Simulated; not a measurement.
# WC+ (quartet): trial inputs and their diagnosis

2 inputs are run for WC+ (quartet) as typed; the log has to tell whether the result can be used and what must change.

Program: an electronic-structure code, Gaussian basis. Level of theory: the settings change from run to run. These are calculated values, not measurements.

19 further runs of the same task are left out: 5 for a known fault of the program, 8 that didn't finish, 6 set aside as unsound or not needed. Runs told in other sessions of the task aren't counted.

### Step 1. The geometry

The geometry is a PBE0/def2-TZVP stationary point (not a proven minimum). No spin-orbit coupling is included. Elements past krypton take def2 core potentials.

2 atoms, charge 1, spin multiplicity 4.

Atoms are counted from 1 here; the program's logs count them from 0.

Bond lengths: W1–C2 1.724 Å.

Geometry (Å):

```xyz
2
charge 1, multiplicity 4
W     0.00000    0.00000    0.00000
C     0.00000    0.00000    1.72360
```

### Step 2. Attempt 1

in.yaml

```yaml
crystal:
  periodic: [false, false, false]
  atoms:
    - {symbol: W, position_ang: [0.000000, 0.000000, 0.000000]}
    - {symbol: C, position_ang: [0.000000, 0.000000, 1.723600]}
basis:
  gaussian: {orbitals: def2-mTZVP}
total_charge: 1
correlation: {method: sc_nevpt2, electrons: outside_noble_gas, active_space: {window: {electrons: 5, orbitals: 5}}}
accuracy: high
magnetization: {spin_polarized: true, initial_magnetization: 3}
```

Started as:

```sh
$ dft run in.yaml --threads 1 --pin off --events-out ev --progress --plain --max-ram 2393MiB
```

Output:

```text
Error: invalid value for `correlation.active_space`: it starts from restricted Hartree–Fock orbitals; set hamiltonian.xc: hf without magnetization.spin_polarized
```

It took 0.03 s on 1 thread of Arm Neoverse V2, shared host.

Diagnosis: The run was refused. An active space is asked on unrestricted orbitals. Fix: drop spin_polarized: true.

### Step 3. Attempt 2

in.yaml

```yaml
crystal:
  periodic: [false, false, false]
  atoms:
    - {symbol: W, position_ang: [0.000000, 0.000000, 0.000000]}
    - {symbol: C, position_ang: [0.000000, 0.000000, 1.723600]}
basis:
  gaussian: {orbitals: def2-SVPD, fitting: {mean_field: def2-universal-jkfit}}
total_charge: 1
magnetization: {spin_polarized: true, initial_magnetization: 11}
correlation: {method: bccd, electrons: outside_noble_gas}
```

Launched as before.

Output, cut to the lines that bear on the results:

```text
Functional definition: HF
  name "HF"
  cite "Fock, Z. Phys. 61, 126 (1930) doi:10.1007/BF01340294"
  parent pbe
[...]
302 factors; integrals over basis functions are off by at most 1.6e-1 eV
[...]
mean field -2776.64119749 eV, -102.0396819329 hartree, gradient 7.8e-7 eV, S^2 35.751581; 10 other end points of the search recorded, 0 dependent functions left out
determinant -2776.64119749 eV, -102.0396819329 hartree, with singles and doubles -2781.45234198 eV, -102.2164882315 hartree
determinant -2775.70018871 eV, -102.0051004978 hartree, with singles and doubles -2780.45515840 eV, -102.1798424109 hartree
determinant -2774.74140069 eV, -101.9698656881 hartree, with singles and doubles -2779.48367964 eV, -102.1441412251 hartree
determinant -2774.40021692 eV, -101.9573274156 hartree, with singles and doubles -2779.13805012 eV, -102.1314395746 hartree
reference -2776.64119749 eV, -102.0396819329 hartree; 15, 4 occupied and 40, 51 virtual orbitals, 302 factors
second order -4.50562501 eV of doubles, -0.00000000 eV of singles
cycle   1  -4.80300316 eV  change    8.1e-3 eV  update   3.0e-3
[...]
cycle   7  -4.80248952 eV  change   -3.6e-6 eV  update   7.1e-6
Total energy: -2781.44368702 eV, -102.2161701676 hartree
```

It took 6 s on 1 thread of Arm Neoverse V2, shared host.

Diagnosis: The run converged, which proves nothing about the input. Far too many unpaired electrons are asked for. Its energy belongs to the state of multiplicity 12, not to the quartet that was meant. Fix: set initial_magnetization to that of the wanted state.

### Step 4. Summary

| attempt | level | ended | cause | time |
| --- | --- | --- | --- | --- |
| 1 | NEVPT2(5,5)/def2-mTZVP | refused | an active space is asked on unrestricted orbitals | 0.03 s |
| 2 | BCCD on UHF/def2-SVPD | converged | far too many unpaired electrons are asked for | 6 s |

1 refused, 1 converged. The input that converges on a wrong geometry or spin is the dangerous one: no error points at it, so geometry and ⟨S²⟩ have to be checked.
